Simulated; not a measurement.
# Ti2Co: substituted relatives, part 3 of 3

The structure type of Ti2Co is kept and its elements are changed: Co → Mn. Wanted are volume, gap and formation energy of each.

DFT r2SCAN, scalar-relativistic, plane waves, PAW.

### Step 5. Second relaxation (Ti2Mn)

Input file input.yaml:

```yaml
crystal:
  lattice:
    - [0.0, 3.7507782346, 3.7507782346]
    - [3.7507782346, 0.0, 3.7507782346]
    - [3.7507782346, 3.7507782346, 0.0]
  atoms:
    - { symbol: Ti, position: [0.125, 0.125, 0.125], spin: -1.34 }
    - { symbol: Ti, position: [0.625, 0.125, 0.125], spin: -1.34 }
    - { symbol: Ti, position: [0.125, 0.125, 0.625], spin: -1.34 }
    - { symbol: Ti, position: [0.125, 0.625, 0.125], spin: -1.34 }
    - { symbol: Mn, position: [0.5, 0.5, 0.5], spin: 4.38 }
    - { symbol: Mn, position: [0.75, 0.75, 0.75], spin: 4.38 }
basis:
  ecutwfc: 500
kpoints:
  mp_grid: { grid: [8, 8, 8] }
hamiltonian:
  xc: r2scan
scf:
  occupations: { method: gaussian, width: 0.1 }
output:
  forces: true
  stress: true
  eigenvalues: true
  populations: true
  write_density: true
  write_potential: true
  elf: true
  volumetric_format: npy
magnetization:
  spin_polarized: true
relax:
  adjacent_minimum: "off"
  f_tol: 0.01
  max_steps: 60
  cell: { stress_tol: 0.1 }
```

The run is started by

```console
$ dft run input.yaml --threads 1 --pin off --max-ram 2560MiB --backend cpu --events-out ev --progress --plain --runs-dir out
```

The log of the run:

```text
Warning: RAYON_NUM_THREADS=1 ignored (pool sized by the plan → 1); use --threads N
Engine: dft, aarch64-unknown-linux-gnu
Pseudopotentials: kind: paw
Pseudopotential: Ti, paw, valence charge 12, recommended cutoff 500 eV (meta_gga), Ti.paw
Pseudopotential: Mn, paw, valence charge 15, recommended cutoff 500 eV (meta_gga), Mn.paw
Functional definition: r2SCAN
  parameter k0 = 0.174
  parameter k1 = 0.065
  parameter a1 = 4.9479
  exchange = r2scan_x(k0 = k0, k1 = k1, a1 = a1)
  correlation = r2scan_c
Crystal: 6 atoms, lattice volume = 105.534 Å³
Basis set: ecut = 500 eV, 2733 PW (Γ), exchange–correlation on 160×160×160 points (64 copies of the dense FFT grid, shifted against one another)
Bands: 56, of which v1, the nominal top of the filled ones, is band 39 counted from 1 (38 counted from 0)
Symmetry: 48 space group operations
Space group: Fd-3m (ITA 227), of the structure as read, at distance tolerance 4.7e-5 Å
Magnetic group: BNS 227.128 (UNI 1630), of the structure as read, at distance tolerance 4.7e-5 Å
k-points: 29 of 512
Non-local potential: Ti, projectors of the file, l = 0: 3, l = 1: 2, l = 2: 3, l = 3: 1
Non-local potential: Mn, projectors of the file, l = 0: 3, l = 1: 2, l = 2: 3, l = 3: 1
PAW form: soft (Blöchl's): semilocal exchange-correlation on the pseudo side does not see the compensation charge
PAW frozen core: Ti, regenerated for the run's functional (the file was generated under x = pbe(κ = 0.804, μ = 0.2195149727645171), c = pbe(β = 0.06672455060314922))
PAW frozen core: Mn, regenerated for the run's functional (the file was generated under x = pbe(κ = 0.804, μ = 0.2195149727645171), c = pbe(β = 0.06672455060314922))
PAW one-centre angular grid: Ti, 590 points (default); XC on 160 Gauss nodes
PAW one-centre angular grid: Mn, 590 points (default); XC on 160 Gauss nodes
Initial density: superposition of atomic densities (chi_scale 0.1, normalization cell)
Starting moments: Σ|m| = 14.12 μB on 6 of 6 sites
Initial wavefunctions: pseudopotential atomic-orbital guess
Functional: x = r2scan, c = r2scan; τ floored in thin density (d = 2e-4 eV/Å³)
SCF iter   1: F=—  HF=-17822.647637 eV  |F-HF|=—  |Δ(HF+E_count)|=         —  Δρ=3.30e-2 (↑2.48e-2 ↓3.30e-2)  dr2=3.45e0  dr2_τ=2.69e-2  dr2_m=3.08e-1  M=3.200 μB ∫|m|=13.176 μB  β_m=1.00  ethr=3.10e-3  ⟨swp⟩=3.8  Hψ=9733  notcnv=0
Mixer restart at iter 1: flushing history
preconditioner: auto → Kerker (q_TF=auto, 2.594 Å⁻¹)  [metal: Δε(μ)=0.005 eV  Ē_g=4.924 eV  σ=0.100 eV  W_gap=0.03  n_scr=26 (ndim 8)  ℏωp=19.8 eV  f_vac=0.000  D(μ)=9.78/eV (n_scr^D=112)]
spin=Collinear: Kerker preconditioning applied to the charge; magnetization (m = ρ↑ − ρ↓) channel mixes plain (no charge-response kernel on spin).
SCF iter   2: F=—  HF=-17823.154991 eV  |F-HF|=—  |Δ(HF+E_count)|=   5.07e-1  Δρ=1.68e-2 (↑1.57e-2 ↓1.68e-2)  dr2=1.64e0  dr2_τ=4.54e-3  dr2_m=3.10e-2  M=2.625 μB ∫|m|=13.769 μB  β_m=1.00  ethr=3.10e-3  ⟨swp⟩=2.2  Hψ=5197  notcnv=0  defer=550  κ⁻¹=1.0e0(r=1)
SCF iter   3: F=—  HF=-17823.587364 eV  |F-HF|=—  |Δ(HF+E_count)|=   4.32e-1  Δρ=9.39e-3 (↑9.39e-3 ↓9.31e-3)  dr2=6.55e-1  dr2_τ=2.44e-3  dr2_m=2.74e-3  M=2.072 μB ∫|m|=14.372 μB  β_m=1.00  ethr=2.10e-3  ⟨swp⟩=2.1  Hψ=4294  notcnv=0  defer=550  κ⁻¹=1.8e-1(r=2)
SCF iter   4: F=—  HF=-17823.764300 eV  |F-HF|=—  |Δ(HF+E_count)|=   1.77e-1  Δρ=5.84e-3 (↑5.53e-3 ↓5.84e-3)  dr2=1.84e-1  dr2_τ=2.05e-3  dr2_m=4.79e-3  M=1.741 μB ∫|m|=14.715 μB  β_m=1.00  ethr=8.39e-4  ⟨swp⟩=2.0  Hψ=4705  notcnv=0  defer=559  κ⁻¹=2.0e-2(r=3)
SCF iter   5: F=—  HF=-17823.820699 eV  |F-HF|=—  |Δ(HF+E_count)|=         —  Δρ=2.47e-3 (↑2.08e-3 ↓2.47e-3)  dr2=9.77e-3  dr2_τ=2.61e-4  dr2_m=2.85e-3  M=1.590 μB ∫|m|=14.726 μB  β_m=1.00  ethr=2.36e-4  ⟨swp⟩=2.5  Hψ=5602  notcnv=0  defer=552
Mixer restart at iter 5: flushing history
SCF iter   6: F=—  HF=-17823.832998 eV  |F-HF|=—  |Δ(HF+E_count)|=   1.23e-2  Δρ=1.92e-3 (↑1.51e-3 ↓1.92e-3)  dr2=5.30e-3  dr2_τ=1.40e-4  dr2_m=1.16e-3  M=1.428 μB ∫|m|=14.819 μB  β_m=1.00  ethr=1.25e-5  ⟨swp⟩=2.0  Hψ=4201  notcnv=0  defer=552  κ⁻¹=1.0e0(r=1)
SCF iter   7: F=—  HF=-17823.842166 eV  |F-HF|=—  |Δ(HF+E_count)|=   9.17e-3  Δρ=1.55e-3 (↑1.23e-3 ↓1.55e-3)  dr2=5.18e-3  dr2_τ=7.18e-5  dr2_m=6.06e-4  M=1.321 μB ∫|m|=14.875 μB  β_m=1.00  ethr=6.79e-6  ⟨swp⟩=2.1  Hψ=3982  notcnv=0  defer=552  κ⁻¹=2.7e-2(r=2)
SCF iter   8: F=—  HF=-17823.853234 eV  |F-HF|=—  |Δ(HF+E_count)|=   1.11e-2  Δρ=7.13e-4 (↑7.13e-4 ↓6.90e-4)  dr2=2.11e-3  dr2_τ=1.42e-5  dr2_m=1.31e-4  M=1.235 μB ∫|m|=14.910 μB  β_m=1.00  ethr=6.64e-6  ⟨swp⟩=2.0  Hψ=4134  notcnv=0  defer=552  κ⁻¹=2.7e-3(r=3)
[... 8 lines left out ...]
SCF 1 converged in 16 iterations: F = -17823.856786 eV  dr2 = 2.19e-8
relax step   1: F+E_penalty+E_count = -17823.85678626 eV  Δ(F+E_penalty+E_count) = +0.000e0 eV  max|allowed force component| = 1.156e-18 eV/Å  Δτ_max = 0.0000 Å  P = +0.077 GPa  Ω = 105.534 Å³  (16 SCF iters, dr2 threshold 1.00e-7 eV, accepted)
Initial density: handed on by an earlier stage of this run
Starting moments: Σ|m| = 14.12 μB on 6 of 6 sites; this step starts from the density that it was given
Initial wavefunctions: pseudopotential atomic-orbital guess (no wavefunctions were taken with the density)
[... 2 lines left out ...]
preconditioner: auto → Kerker (q_TF=auto, 1.879 Å⁻¹)  [metal: Δε(μ)=0.014 eV  Ē_g=4.584 eV  σ=0.100 eV  W_gap=0.08  n_scr=14 (ndim 8)  ℏωp=19.8 eV  f_vac=0.000  D(μ)=7.96/eV (n_scr^D=88)]
spin=Collinear: Kerker preconditioning applied to the charge; magnetization (m = ρ↑ − ρ↓) channel mixes plain (no charge-response kernel on spin).
SCF iter   2: F=—  HF=-17823.856786 eV  |F-HF|=—  |Δ(HF+E_count)|=   9.45e-6  Δρ=1.84e-5 (↑1.69e-5 ↓1.84e-5)  dr2=2.36e-8  dr2_τ=1.03e-8  dr2_m=2.94e-7  M=1.191 μB ∫|m|=14.934 μB  β_m=1.00  ethr=5.54e-10  ⟨swp⟩=3.0  Hψ=6300  notcnv=0  κ⁻¹=1.0e0(r=1)
SCF iter   3: F=—  HF=-17823.856786 eV  |F-HF|=—  |Δ(HF+E_count)|=   2.95e-7  Δρ=8.66e-6 (↑7.33e-6 ↓8.66e-6)  dr2=1.80e-8  dr2_τ=1.80e-9  dr2_m=5.66e-8  M=1.191 μB ∫|m|=14.934 μB  β_m=1.00  ethr=3.03e-11  ⟨swp⟩=2.0  Hψ=5540  notcnv=0  κ⁻¹=1.6e-2(r=2)
SCF iter   4: F=—  HF=-17823.856786 eV  |F-HF|=—  |Δ(HF+E_count)|=   1.72e-7  Δρ=3.39e-6 (↑2.72e-6 ↓3.39e-6)  dr2=1.16e-8  dr2_τ=2.22e-10  dr2_m=6.05e-9  M=1.191 μB ∫|m|=14.934 μB  β_m=1.00  ethr=2.31e-11  ⟨swp⟩=2.0  Hψ=5534  notcnv=0  κ⁻¹=6.3e-4(r=3)
SCF iter   5: F=—  HF=-17823.856786 eV  |F-HF|=—  |Δ(HF+E_count)|=   9.94e-8  Δρ=2.62e-6 (↑1.97e-6 ↓2.62e-6)  dr2=7.36e-9  dr2_τ=1.33e-10  dr2_m=3.60e-9  M=1.191 μB ∫|m|=14.934 μB  β_m=1.00  ethr=1.48e-11  ⟨swp⟩=2.5  Hψ=4895  notcnv=0  κ⁻¹=7.7e-5(r=4)
SCF iter   6: F=—  HF=-17823.856786 eV  |F-HF|=—  |Δ(HF+E_count)|=   8.00e-8  Δρ=1.83e-6 (↑1.38e-6 ↓1.83e-6)  dr2=3.76e-9  dr2_τ=7.32e-11  dr2_m=1.93e-9  M=1.191 μB ∫|m|=14.934 μB  β_m=1.00  ethr=9.44e-12  ⟨swp⟩=2.4  Hψ=5214  notcnv=0  κ⁻¹=2.5e-5(r=5)
SCF iter   7: F=—  HF=-17823.856786 eV  |F-HF|=—  |Δ(HF+E_count)|=   2.74e-8  Δρ=1.27e-6 (↑1.11e-6 ↓1.27e-6)  dr2=1.64e-9  dr2_τ=3.47e-11  dr2_m=1.12e-9  M=1.191 μB ∫|m|=14.934 μB  β_m=1.00  ethr=4.82e-12  ⟨swp⟩=2.0  Hψ=4123  notcnv=0  κ⁻¹=8.7e-6(r=6)
SCF iter   8: F=—  HF=-17823.856786 eV  |F-HF|=—  |Δ(HF+E_count)|=   1.16e-8  Δρ=5.14e-7 (↑4.65e-7 ↓5.14e-7)  dr2=1.97e-10  dr2_τ=6.03e-12  dr2_m=2.00e-10  M=1.191 μB ∫|m|=14.934 μB  β_m=1.00  ethr=2.10e-12  ⟨swp⟩=2.0  Hψ=5178  notcnv=0  κ⁻¹=2.4e-6(r=7)
SCF iter   9: F=—  HF=-17823.856786 eV  |F-HF|=—  |Δ(HF+E_count)|=  7.79e-10  Δρ=1.06e-7 (↑1.06e-7 ↓1.01e-7)  dr2=1.05e-11  dr2_τ=5.90e-13  dr2_m=6.91e-12  M=1.191 μB ∫|m|=14.934 μB  β_m=1.00  ethr=1.00e-12  ⟨swp⟩=2.0  Hψ=5529  notcnv=0  κ⁻¹=9.6e-7(r=8)
SCF iter  10: F=—  HF=-17823.856786 eV  |F-HF|=—  |Δ(HF+E_count)|=  3.27e-11  Δρ=7.99e-8 (↑7.99e-8 ↓6.83e-8)  dr2=1.44e-11  dr2_τ=2.49e-13  dr2_m=2.83e-12  M=1.191 μB ∫|m|=14.934 μB  β_m=1.00  ethr=1.00e-12  ⟨swp⟩=1.0  Hψ=3248  notcnv=0  κ⁻¹=6.2e-6(r=8)
SCF iter  11: F=-17823.856786 eV  HF=-17823.856786 eV  |F-HF|=2.00e-10  |Δ(HF+E_count)|=  1.02e-10  Δρ=2.22e-7 (↑1.36e-7 ↓2.22e-7)  dr2=2.29e-10  dr2_τ=7.76e-13  dr2_m=3.02e-12  M=1.191 μB ∫|m|=14.934 μB  ethr=1.00e-12  ⟨swp⟩=3.9  Hψ=12566  notcnv=0
SCF 2 converged in 11 iterations: F = -17823.856786 eV  dr2 = 2.29e-10
relax step   2: F+E_penalty+E_count = -17823.85678628 eV  Δ(F+E_penalty+E_count) = -2.245e-8 eV  max|allowed force component| = 9.637e-19 eV/Å  Δτ_max = 0.0000 Å  P = +0.077 GPa  Ω = 105.534 Å³  stress off target by 7.72e-2 GPa  SCF on the basis re-selected at this cell (its energy is not comparable with the rows above)  (11 SCF iters)
basis re-selected at this cell: Δ(F+E_penalty+E_count) = -2.245e-8 eV, ΔP = +0.000 GPa vs the last step (what re-selecting the basis moved, of the pressure what is left beyond the Pulay correction that the steps carried, after the strain that the cell walked since its last selection, with what the two solves' SCF thresholds leave and, on support functions, any second-order correction that the steps lacked; it is no measure of the basis error at this ecutwfc). This SCF's stress stands 7.72e-2 GPa from its target on what of the cell is left free (relax.cell.stress_tol is 1.00e-1 GPa) and its largest allowed force component is 9.64e-19 eV/Å (relax.f_tol is 1.00e-2 eV/Å): within both
SCF converged after 11 iterations
Stability not checked: this state was not tested for a lower state beside it, because the mixer in use, unlike msr1, does not test its closes by its own steps (another_mixer; see scf.mixing.algorithm and scf.lower_state_search)
Magnetization: 1.1913 μB (39.5956 up, 38.4044 down)
Absolute magnetization: 14.9341 μB (∫|ρ↑−ρ↓|, with the PAW one-centre terms)
Spin contamination: 6.2566 ħ² per cell (⟨S²⟩ above its minimum at these occupations)
Per-site moments (μB) at R_I (Å): [(-1.2197039039964606, 1.0940327988201837), (-1.2197039039964606, 1.0940327988201834), (-1.2197039039964601, 1.0940327988201834), (-1.2197039039964603, 1.0940327988201834), (3.984548353797503, 1.2828671703374814), (3.9845483537974995, 1.2828671703374814)]
Free energy (F): -17823.856786 eV
Harris-Foulkes:  -17823.856786 eV  (|F-HF|=2.00e-10)
Internal energy: -17823.817010 eV  (E = F + TS)
E sigma→0 (E₀):  -17823.836898 eV
Entropy (-TS):   -0.039776 eV (-6.629 meV/atom)
Fermi energy:    12.560918 eV
--- Per-component energies (eV) ---
  E_band       = -1294.098199
  E_kinetic    = 1693.560781
  E_local      = -7577.101235  (includes V_loc(G=0)·N_el)
  E_nonlocal   = 532.843759
  E_hartree    = 3107.108246
  E_xc         = -587.394094
  E_vxc        = -850.924351  (∫ρ·V_xc dr)
  E_paw        = -6858.974395  (= ΣΔE_a)
  E_vpaw       = -1366.699579  (= ΣTr[D̂ρ^β])
  E_aug_tail   = 0.000324  (compensation charges beyond the density's cutoff)
  E_vtau       = 60.006044  (kinetic-family band-sum trace: ∫τ·v_τ [+ j·A + Jᵃ·Aᵃ] dr)
  E_ewald      = -8132.280481
  E_core_change = -1.579915  (= ΣΔE_core)
  E_smearing   = -0.039776  (= −TS)
  E_closure    = -0.000000  (closes the sum)
  Σ components = -17823.856786   (vs F -17823.856786, Δ=0.00e0)
--- Forces (eV/Å), atoms counted from 1 ---
  atom   1  Ti     0.00000000    -0.00000000    -0.00000000
  atom   2  Ti     0.00000000    -0.00000000    -0.00000000
  atom   3  Ti     0.00000000    -0.00000000    -0.00000000
  atom   4  Ti     0.00000000    -0.00000000     0.00000000
  atom   5  Mn    -0.00000000    -0.00000000    -0.00000000
  atom   6  Mn    -0.00000000    -0.00000000     0.00000000
  max |Σ_I F_I| component: 1.16e-18 eV/Å
--- Stress (GPa, compression-positive) ---
        0.077162      -0.000000       0.000000
        0.000000       0.077162      -0.000000
        0.000000      -0.000000       0.077162
  P = ⅓ Tr σ = 0.0772 GPa (0.772 kbar)
--- Band table (eV; the first three rows and the last of 58) ---
  k-point 0 ↑: bands = ["-72.3404", "-72.3379", "-45.5135", "-45.2819", "-45.2819", "-45.2819", "-39.7862", "-39.7862", "-39.7862", "-39.7751", "-39.7751", "-39.7751", "-21.4622", "-20.9013", "-20.9013", "-20.9013", "-20.7459", "-20.7459", "-20.3320", "-20.3320", "-20.3320", "-20.1197", "-20.1197", "-20.1197", "6.1918", "9.2085", "9.2085", "9.2085", "9.2565", "9.2565", "9.5350", "9.6879", "9.6879", "9.6879", "9.9095", "9.9095", "11.3623", "11.3623", "11.3623", "12.8705", "12.8705", "12.8705", "13.7704", "13.7704", "15.0383", "15.5151", "15.5151", "15.5151", "16.2255", "16.2255", "16.2255", "16.3096", "16.3096", "16.3096", "16.5375", "16.5375"]
[... 3 lines left out ...]
--- Relaxed structure (1 steps of the walk, 1 accepted, 1 SCFs on fresh bases) ---
  F+E_penalty+E_count = -17823.85678628 eV   max|allowed force component| = 9.637e-19 eV/Å   (the final SCF, on the basis selected at the relaxed cell)
  cell:  # Å, volume = 105.5344 Å³
    - [0.0, 3.7507782346, 3.7507782346]
    - [3.7507782346, 0.0, 3.7507782346]
    - [3.7507782346, 3.7507782346, 0.0]
  atoms:
    - { symbol: Ti, position: [0.12499999999999999, 0.12499999999999999, 0.12499999999999999] }
    - { symbol: Ti, position: [0.6249999999999999, 0.125, 0.125] }
    - { symbol: Ti, position: [0.12499999999999999, 0.12499999999999999, 0.6249999999999999] }
    - { symbol: Ti, position: [0.125, 0.6249999999999999, 0.125] }
    - { symbol: Mn, position: [0.49999999999999994, 0.49999999999999994, 0.49999999999999994] }
    - { symbol: Mn, position: [0.7499999999999999, 0.7499999999999999, 0.7499999999999999] }
--- Löwdin populations: 6 sites ---
  site symbol       q [e]    m [muB]
     0     Ti     11.9740    -1.6948
     1     Ti     11.9740    -1.6948
     2     Ti     11.9740    -1.6948
     3     Ti     11.9740    -1.6948
     4     Mn     14.4288     4.1432
     5     Mn     14.4288     4.1432
  spilling = 0.015981 (of n_electrons = 78.000000)
```

Wall time 2.5 min (1 thread of Arm Neoverse V2, shared host); peak memory 0.89 GiB.

Relaxation path:

```
step  energy from step 1 (eV/cell)  largest force component (eV/Å)  pressure (GPa)  volume (Å³)
   1                        0.0000                          0.0000            0.08       105.53
   2                        0.0000                          0.0000            0.08       105.53
```

Step 1 is the start. Step 2 repeats the geometry before it on a plane-wave basis chosen anew for that cell, so its energy need not be comparable with the rows above.

Lengths and angles in the start's conventional setting:

|  | before | after | change |
| --- | --- | --- | --- |
| a (Å) | 7.502 | 7.502 | 0.0 % |
| b (Å) | 7.502 | 7.502 | 0.0 % |
| c (Å) | 7.502 | 7.502 | 0.0 % |
| volume (Å³/atom) | 17.59 | 17.59 | 0.0 % |
| shortest distance (Å) | 2.652 | 2.652 | 0.0 % |
| space group (0.01 Å) | Fd-3m | Fd-3m | same |

The run keeps the 48 symmetry operations of the start, so it could not have lowered the symmetry.

Site by site:

```
atom  moment in the atom's sphere (μB)  Löwdin electrons
 Ti1                             -1.22             11.97
 Ti2                             -1.22             11.97
 Ti3                             -1.22             11.97
 Ti4                             -1.22             11.97
 Mn5                              3.98             14.43
 Mn6                              3.98             14.43
```

The Löwdin counts miss 1.25 of the 78 electrons, which the atomic orbitals do not span, so they are no charges.

Axes a, b and c in the maps are those of this run's conventional cell (a, b, c = 7.502, 7.502, 7.502 Å).

Density in a lattice plane of the grid's cell (edges 7.50 and 7.50 Å, at 0.125 of the third edge), which holds Ti.

Values in e/Å³, 12 rows by 12 columns:
```
0.39 0.20 0.17 0.15 0.14 0.16 0.24 0.21 0.17 0.40 6.14 6.18
0.34 0.17 0.21 0.24 0.16 0.14 0.15 0.17 0.20 0.45 6.15 6.14
0.16 0.15 0.24 0.47 0.24 0.15 0.16 0.40 0.45 0.26 0.45 0.40
0.15 0.14 0.16 0.24 0.21 0.17 0.34 6.14 6.15 0.45 0.20 0.17
0.24 0.16 0.14 0.15 0.17 0.20 0.39 6.19 6.14 0.40 0.17 0.21
0.54 0.24 0.15 0.16 0.34 0.39 0.25 0.39 0.34 0.16 0.15 0.24
0.24 0.21 0.17 0.40 6.14 6.18 0.39 0.20 0.17 0.15 0.14 0.16
0.15 0.17 0.20 0.45 6.15 6.14 0.34 0.17 0.21 0.24 0.16 0.14
0.16 0.40 0.45 0.26 0.45 0.40 0.16 0.15 0.24 0.47 0.24 0.15
0.34 6.14 6.15 0.45 0.20 0.17 0.15 0.14 0.16 0.24 0.21 0.17
0.39 6.19 6.14 0.40 0.17 0.21 0.24 0.16 0.14 0.15 0.17 0.20
0.25 0.39 0.34 0.16 0.15 0.24 0.54 0.24 0.15 0.16 0.34 0.39
```
Columns run along the first of these edges and rows up along the second, over one cell in 12 and 12 even steps from the bottom left corner. Atoms in the plane (fractional): Ti at (0.12, 0.12), Ti at (0.62, 0.62), Ti at (0.37, 0.37), Ti at (0.88, 0.88).

ELF in the same plane.

Ten even steps from '0' (0.10) to '9' (0.62):
```
134334676310113673049995
138987655421236872196168
128863212455678983296178
037631101367643343158994
256411111465201221212210
676310113673049985134334
655421236882187169238987
212455678983186169127863
101367643343159994037631
111466200111211100266411
113673049995134334676310
236872196168138987655421
678983296178128863212455
643343158994037631101367
201221212210256411111465
049985134334676310113673
187169238987655421236882
186169127863212455678983
159994037631101367643343
211100266411111466200111
```
Columns run along the first of these edges and rows up along the second, over one cell in 24 and 20 even steps from the bottom left corner. Atoms in the plane (fractional): Ti at (0.12, 0.12), Ti at (0.62, 0.62), Ti at (0.37, 0.37), Ti at (0.88, 0.88).

Both are smooth fields of the valence electrons: close to the nuclei they are not physical.

Spin density (up less down) in a lattice plane of the grid's cell (edges 7.50 and 7.50 Å, at 0.125 of the third edge), which holds Ti.

Ten even steps from ' ' (-0.85 e/Å³) to '@' (0.21 e/Å³):
```
**##############%%%%%%@@@@@@%%%%########**++==**
############%%%%%%%%%%%%%%%%%%########**::  ..++
########%%%%%%%%%%%%%%%%%%############++::  ::**
######%%%%@@@@@@%%%%%%##############****++==**##
######%%%%@@@@@@%%%%############****##****######
####%%%%%%@@@@@@%%%%########**==++****##########
%%%%%%%%%%%%%%%%%%########**::  ::++############
%%%%%%%%%%%%%%############++..  ::**########%%%%
@@@@%%%%%%##############****==++**########%%%%@@
@@@@%%%%##############**##**##############%%%%@@
@@@@%%%%########**++==****##############%%%%%%@@
%%%%%%########**::  ..++############%%%%%%%%%%%%
%%############++::  ::**########%%%%%%%%%%%%%%%%
############****++==**########%%%%@@@@@@%%%%%%##
########****##****############%%%%@@@@@@%%%%####
####**==++****##############%%%%%%@@@@@@%%%%####
##**::  ::++############%%%%%%%%%%%%%%%%%%######
##++..  ::**########%%%%%%%%%%%%%%%%%%##########
****==++**########%%%%@@@@@@%%%%%%##############
##**##############%%%%@@@@@@%%%%##############**
```
Columns run along the first of these edges and rows up along the second, over one cell in 24 and 20 even steps from the bottom left corner. Atoms in the plane (fractional): Ti at (0.12, 0.12), Ti at (0.62, 0.62), Ti at (0.37, 0.37), Ti at (0.88, 0.88).

Maxima of ELF outside the ion cores: 0.67 between the atoms, 1.6 Å from Ti.

### Step 6. Side by side

```csv
swap,formula,volume (Å³/atom),a (Å),b (Å),c (Å),gap (eV),space group,ΔH_f (eV/atom),moment (μB/cell)
none,Ti2Co,15.10,5.041,5.041,5.041,metal,Fd-3m (227),0.483,4.85
Ti → Ru,CoRu2,14.58,4.983,4.983,4.983,metal,Fd-3m (227),0.717,9.02
Co → Mn,Ti2Mn,17.59,5.304,5.304,5.304,metal,Fd-3m (227),0.237,1.19
```

Lengths are those of the computed cell. ΔH_f is taken against the elements in their standard states, computed with the same functional; temperature and zero-point motion are left out. Rows of earlier swaps come from the sessions before.

### Step 7. What came out

What follows sums up all 3 parts.

| quantity | value |
| --- | --- |
| Co → Mn (Ti2Mn) | 17.59 Å³/atom, gap none (metal), ΔH_f +0.24 eV/atom |

In words: Per atom and against the relaxed parent, Ti2Mn is the largest of the new crystals (+16.5 %) and CoRu2 the smallest (-3.4 %). All of them are metals at this level. Ti2Mn has the lowest formation energy in this structure (0.24 eV/atom). Ti2Co, CoRu2 and Ti2Mn lie above the elements, so they would not form from them in this structure. Other magnetic orders or occupations could lie lower; they were not searched in full.
